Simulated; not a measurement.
**CH₅BSSi: one molecule under many settings**

How do the results and run time of CH₅BSSi respond when the settings are drawn wide?

Program: an electronic-structure code, Gaussian basis. Level of theory: the settings change from run to run. These are calculated values, not measurements.

### Step 1. The geometry

The structure was relaxed beforehand with PBE0-D4 in a triple-zeta def2 set.

SMILES `C[SiH]1BS1`, 9 atoms, charge 0, spin multiplicity 1.

Atoms are counted from 1 here; the program's logs count them from 0.

Bond lengths: C1–Si2 1.864 Å, C1–H5 1.091 Å, C1–H6 1.094 Å, C1–H7 1.092 Å, Si2–B3 1.931 Å, Si2–S4 2.172 Å, Si2–H8 1.484 Å, B3–S4 1.770 Å, B3–H9 1.185 Å. Angles: Si2–C1–H5 110.6°, Si2–C1–H6 109.9°, Si2–C1–H7 111.0°, H5–C1–H6 108.4°, H5–C1–H7 108.8°, H6–C1–H7 108.0°, C1–Si2–B3 125.6°, C1–Si2–S4 116.2°, C1–Si2–H8 111.9°, B3–Si2–S4 50.7°, B3–Si2–H8 121.7°, S4–Si2–H8 112.4°, Si2–B3–S4 71.7°, Si2–B3–H9 156.3°, S4–B3–H9 132.0°, Si2–S4–B3 57.6°.

### Step 2. CAM-B3LYP/def2-TZVPD

Options: D4 dispersion, high accuracy.

File in.yaml:

```yaml
crystal:
  periodic: [false, false, false]
  atoms:
    - {symbol: C, position_ang: [-0.467593, 1.367558, -0.015481]}
    - {symbol: Si, position_ang: [0.214297, -0.287679, -0.533463]}
    - {symbol: B, position_ang: [0.871448, -1.656192, 0.659488]}
    - {symbol: S, position_ang: [-0.808574, -2.035654, 0.251648]}
    - {symbol: H, position_ang: [-0.682505, 1.376863, 1.054127]}
    - {symbol: H, position_ang: [0.262244, 2.153750, -0.227910]}
    - {symbol: H, position_ang: [-1.384327, 1.600781, -0.561501]}
    - {symbol: H, position_ang: [0.423488, -0.364860, -2.000935]}
    - {symbol: H, position_ang: [1.660120, -2.200966, 1.356726]}
basis:
  gaussian: {orbitals: def2-TZVPD}
hamiltonian: {xc: {name: CAM-B3LYP}, dispersion: d4}
accuracy: high
output: {forces: true}
```

The run is started by

```bash
> dft run in.yaml --threads 2 --pin off --events-out ev --progress --plain --max-ram 4352MiB
```

The program printed, cut to the lines that bear on the results:

```text
Functional definition: CAM-B3LYP
  name "CAM-B3LYP"
  cite "Yanai, Tew & Handy, Chem. Phys. Lett. 393, 51 (2004) doi:10.1016/j.cplett.2004.06.011"
  cite "Iikura, Tsuneda, Yanai & Hirao, J. Chem. Phys. 115, 3540 (2001) doi:10.1063/1.1383587"
  cite "Becke, Phys. Rev. A 38, 3098 (1988) doi:10.1103/PhysRevA.38.3098"
  cite "Lee, Yang & Parr, Phys. Rev. B 37, 785 (1988) doi:10.1103/PhysRevB.37.785"
  cite "Vosko, Wilk & Nusair, Can. J. Phys. 58, 1200 (1980) doi:10.1139/p80-159"
[...]
  # Exact exchange under (alpha + beta erf(omega r))/r, Becke's under what is left of 1/r.
[...]
3404 factors; integrals over basis functions are off by at most 4.0e-9 eV
722 factors; integrals over basis functions are off by at most 1.7e-9 eV
[...]
mean field -20508.71736063 eV, -753.6814616954 hartree, gradient 5.2e-8 eV, S^2 0.000000; 0 other end points of the search recorded, 0 dependent functions left out
[...]
reference -20508.71738385 eV, -753.6814625485 hartree; 23, 23 occupied and 185, 185 virtual orbitals, 3404 factors
Total energy: -20508.89495622 eV, -753.6879882127 hartree
Atom 0 at    -0.467593     1.367558    -0.015481 Å, force     0.035055    -0.024488    -0.015192 eV/Å
Atom 1 at     0.214297    -0.287679    -0.533463 Å, force    -0.008336    -0.085463    -0.040595 eV/Å
Atom 2 at     0.871448    -1.656192     0.659488 Å, force    -0.036912     0.007829    -0.014310 eV/Å
Atom 3 at    -0.808574    -2.035654     0.251648 Å, force     0.103690     0.041672     0.013404 eV/Å
Atom 4 at    -0.682505     1.376863     1.054127 Å, force     0.004733     0.011772    -0.068443 eV/Å
Atom 5 at     0.262244     2.153750    -0.227910 Å, force    -0.055120    -0.034408     0.016889 eV/Å
Atom 6 at    -1.384327     1.600781    -0.561501 Å, force     0.057328    -0.007825     0.041763 eV/Å
Atom 7 at     0.423488    -0.364860    -2.000935 Å, force    -0.011694     0.025397     0.149422 eV/Å
Atom 8 at     1.660120    -2.200966     1.356726 Å, force    -0.088744     0.065515    -0.082939 eV/Å
Dipole moment:     0.040302     0.371475    -0.059005 e Å
```

Wall time 27 s (2 threads of Arm Neoverse V2, shared host); peak memory 1.4 GiB.

Largest force 0.152 eV/Å, dipole 1.82 D.

### Step 3. B2PLYP/aug-cc-pVTZ

Set apart from the defaults: atoms shaken by 0.03 Å, the search for lower states set to full.

File in.yaml:

```yaml
crystal:
  periodic: [false, false, false]
  atoms:
    - {symbol: C, position_ang: [-0.496162, 1.370304, -0.013997]}
    - {symbol: Si, position_ang: [0.210636, -0.310284, -0.539957]}
    - {symbol: B, position_ang: [0.886983, -1.676686, 0.635654]}
    - {symbol: S, position_ang: [-0.791554, -1.979152, 0.197892]}
    - {symbol: H, position_ang: [-0.693078, 1.361898, 1.064536]}
    - {symbol: H, position_ang: [0.259361, 2.164015, -0.190649]}
    - {symbol: H, position_ang: [-1.366207, 1.632082, -0.519000]}
    - {symbol: H, position_ang: [0.454565, -0.400607, -2.079800]}
    - {symbol: H, position_ang: [1.719571, -2.185198, 1.385012]}
basis:
  gaussian: {orbitals: aug-cc-pVTZ}
hamiltonian: {xc: {name: B2PLYP}}
scf: {lower_state_search: full}
output: {forces: true}
```

Launched as before.

The program printed, cut to the lines that bear on the results:

```text
Functional definition: B2PLYP
  name "B2PLYP"
  cite "Grimme, J. Chem. Phys. 124, 034108 (2006) doi:10.1063/1.2148954"
  cite "Becke, Phys. Rev. A 38, 3098 (1988) doi:10.1103/PhysRevA.38.3098"
  cite "Lee, Yang & Parr, Phys. Rev. B 37, 785 (1988) doi:10.1103/PhysRevB.37.785"
[...]
1722 factors; integrals over basis functions are off by at most 1.1e-3 eV
[...]
mean field -20495.81128214 eV, -753.2071720587 hartree, gradient 5.7e-6 eV, S^2 0.000000; 0 other end points of the search recorded, 0 dependent functions left out
12 core orbitals not correlated: weight in the atoms' cores, before any rotation towards them, 1.000 or more for the frozen orbitals, at most 0.000 for the correlated occupied ones
reference -20495.81148356 eV, -753.2071794608 hartree; 11, 11 occupied and 284, 284 virtual orbitals, 1722 factors
second order -19.34635042 eV of doubles, -0.00000000 eV of singles
[...]
Total energy: -20501.03499817 eV, -753.3991400822 hartree
Atom 0 at    -0.496162     1.370304    -0.013997 Å, force     2.201356    -0.195630     1.046560 eV/Å
Atom 1 at     0.210636    -0.310284    -0.539957 Å, force     0.780887     1.566647    -1.790197 eV/Å
Atom 2 at     0.886983    -1.676686     0.635654 Å, force     1.206912    -0.099767     0.866382 eV/Å
Atom 3 at    -0.791554    -1.979152     0.197892 Å, force    -1.145755    -1.622008     0.586603 eV/Å
Atom 4 at    -0.693078     1.361898     1.064536 Å, force     0.000154    -0.060711    -0.229008 eV/Å
Atom 5 at     0.259361     2.164015    -0.190649 Å, force    -0.379889    -0.430995     0.026482 eV/Å
Atom 6 at    -1.366207     1.632082    -0.519000 Å, force    -1.565296     0.360400    -0.965064 eV/Å
Atom 7 at     0.454565    -0.400607    -2.079800 Å, force    -0.206130     0.170242     1.196779 eV/Å
Atom 8 at     1.719571    -2.185198     1.385012 Å, force    -0.892240     0.311823    -0.738536 eV/Å
Dipole moment:    -0.006969     0.287934    -0.009155 e Å
```

It took 44 s on 2 threads of Arm Neoverse V2, shared host; peak memory 1.2 GiB.

Largest force 2.504 eV/Å, dipole 1.38 D.

### Step 4. PBEsol/aug-cc-pVTZ

File in.yaml:

```yaml
crystal:
  periodic: [false, false, false]
  atoms:
    - {symbol: C, position_ang: [-0.467593, 1.367558, -0.015481]}
    - {symbol: Si, position_ang: [0.214297, -0.287679, -0.533463]}
    - {symbol: B, position_ang: [0.871448, -1.656192, 0.659488]}
    - {symbol: S, position_ang: [-0.808574, -2.035654, 0.251648]}
    - {symbol: H, position_ang: [-0.682505, 1.376863, 1.054127]}
    - {symbol: H, position_ang: [0.262244, 2.153750, -0.227910]}
    - {symbol: H, position_ang: [-1.384327, 1.600781, -0.561501]}
    - {symbol: H, position_ang: [0.423488, -0.364860, -2.000935]}
    - {symbol: H, position_ang: [1.660120, -2.200966, 1.356726]}
basis:
  gaussian: {orbitals: aug-cc-pVTZ}
hamiltonian: {xc: {name: PBEsol}}
```

The command is unchanged.

The program printed:

```text
Functional definition: PBEsol
  name "PBEsol"
  cite "Perdew et al., Phys. Rev. Lett. 100, 136406 (2008) doi:10.1103/PhysRevLett.100.136406"
  cite "Perdew, Burke & Ernzerhof, Phys. Rev. Lett. 77, 3865 (1996) doi:10.1103/PhysRevLett.77.3865"
  parent pbesol
  exchange = pbesol_x
  correlation = pbesol_c
1423 factors; their error is unknown
mean field evaluation 1: about -20443.6932 eV, gradient 7.5e1 eV
mean field evaluation 2: about -20416.4663 eV, gradient 1.1e2 eV
mean field evaluation 4: about -20457.1580 eV, gradient 1.6e1 eV
mean field evaluation 8: about -20457.9663 eV, gradient 1.4e-1 eV
mean field evaluation 16: about -20457.9278 eV, gradient 3.4e-4 eV
mean field -20457.92783560 eV, -751.8149810766 hartree, gradient 5.2e-5 eV, S^2 0.000000; 0 other end points of the search recorded, 0 dependent functions left out
reference -20457.92790746 eV, -751.8149837176 hartree; 23, 23 occupied and 284, 284 virtual orbitals, 1423 factors
Total energy: -20457.92790746 eV, -751.8149837176 hartree
```

Wall time 6 s (2 threads of Arm Neoverse V2, shared host); peak memory 0.46 GiB.

### Step 5. rPW86-PBE/def2-TZVP

in.yaml: that of step 4 with these lines changed.

```diff
@@ -13,3 +13,3 @@
 basis:
-  gaussian: {orbitals: aug-cc-pVTZ}
-hamiltonian: {xc: {name: PBEsol}}
+  gaussian: {orbitals: def2-TZVP}
+hamiltonian: {xc: {name: rPW86-PBE}}
```

Same command.

The program printed:

```text
Functional definition: rPW86-PBE
  name "rPW86-PBE"
  cite "Murray, Lee & Langreth, J. Chem. Theory Comput. 5, 2754 (2009) doi:10.1021/ct900365q"
  cite "Perdew, Burke & Ernzerhof, Phys. Rev. Lett. 77, 3865 (1996) doi:10.1103/PhysRevLett.77.3865"
  parent pbe
  exchange = rpw86_x
  correlation = pbe_c
1082 factors; their error is unknown
mean field evaluation 1: about -20518.6848 eV, gradient 7.3e1 eV
mean field evaluation 2: about -20495.1838 eV, gradient 1.1e2 eV
mean field evaluation 4: about -20531.2365 eV, gradient 1.5e1 eV
mean field evaluation 8: about -20531.8937 eV, gradient 1.4e-1 eV
mean field evaluation 16: about -20531.8706 eV, gradient 6.5e-4 eV
mean field -20531.87064334 eV, -754.5323291411 hartree, gradient 5.1e-5 eV, S^2 0.000000; 0 other end points of the search recorded, 0 dependent functions left out
reference -20531.87075964 eV, -754.5323334148 hartree; 23, 23 occupied and 143, 143 virtual orbitals, 1082 factors
Total energy: -20531.87075964 eV, -754.5323334148 hartree
```

Wall time 5 s (2 threads of Arm Neoverse V2, shared host).

### Step 6. wB97X-V/cc-pVTZ

Set apart from the defaults: charge +1, multiplicity 2, density fitting with cc-pVTZ-jkfit.

in.yaml: that of step 5 with these lines changed.

```diff
@@ -13,3 +13,6 @@
 basis:
-  gaussian: {orbitals: def2-TZVP}
-hamiltonian: {xc: {name: rPW86-PBE}}
+  gaussian: {orbitals: cc-pVTZ, fitting: {mean_field: cc-pVTZ-jkfit}}
+total_charge: 1
+magnetization: {spin_polarized: true, initial_magnetization: 1}
+hamiltonian: {xc: {name: wB97X-V}}
+output: {forces: true}
```

Launched as before.

The program printed, cut to the lines that bear on the results:

```text
Functional definition: wB97X-V
  name "wB97X-V"
  cite "Mardirossian & Head-Gordon, Phys. Chem. Chem. Phys. 16, 9904 (2014) doi:10.1039/C3CP54374A"
  cite "Becke, J. Chem. Phys. 107, 8554 (1997) doi:10.1063/1.475007"
  cite "Vydrov & Van Voorhis, J. Chem. Phys. 133, 244103 (2010) doi:10.1063/1.3521275"
[...]
      + integral(e_c_pw_opposite_spin*poly(b97_u_opposite, cos0, cos1)) + vv10(b, c)
550 factors; integrals over basis functions are off by at most 7.4e-1 eV
550 factors; integrals over basis functions are off by at most 5.7e-7 eV
[...]
mean field -20497.19931603 eV, -753.2581813635 hartree, gradient 5.2e-5 eV, S^2 0.755371; 2 other end points of the search recorded, 0 dependent functions left out
[...]
reference -20497.19931414 eV, -753.2581812938 hartree; 23, 22 occupied and 175, 176 virtual orbitals, 550 factors
Total energy: -20497.19931414 eV, -753.2581812938 hartree
Atom 0 at    -0.467593     1.367558    -0.015481 Å, force     0.673044    -0.351449     0.539309 eV/Å
Atom 1 at     0.214297    -0.287679    -0.533463 Å, force    -2.010506     2.748832    -2.356155 eV/Å
Atom 2 at     0.871448    -1.656192     0.659488 Å, force    -1.078131    -3.164687     1.727603 eV/Å
Atom 3 at    -0.808574    -2.035654     0.251648 Å, force     1.631181     0.498737     0.287145 eV/Å
Atom 4 at    -0.682505     1.376863     1.054127 Å, force    -0.049769     0.076242     0.038436 eV/Å
Atom 5 at     0.262244     2.153750    -0.227910 Å, force    -0.000493     0.048102    -0.053756 eV/Å
Atom 6 at    -1.384327     1.600781    -0.561501 Å, force    -0.040677    -0.201514    -0.205799 eV/Å
Atom 7 at     0.423488    -0.364860    -2.000935 Å, force     0.418433    -0.214347     0.230167 eV/Å
Atom 8 at     1.660120    -2.200966     1.356726 Å, force     0.456920     0.560084    -0.206949 eV/Å
Dipole moment:     0.301674     0.134601     0.013453 e Å
```

It took 21 s on 2 threads of Arm Neoverse V2, shared host; peak memory 0.67 GiB.

Largest force 4.141 eV/Å, ⟨S²⟩ 0.755.

(Continued in part 2 of 2.)
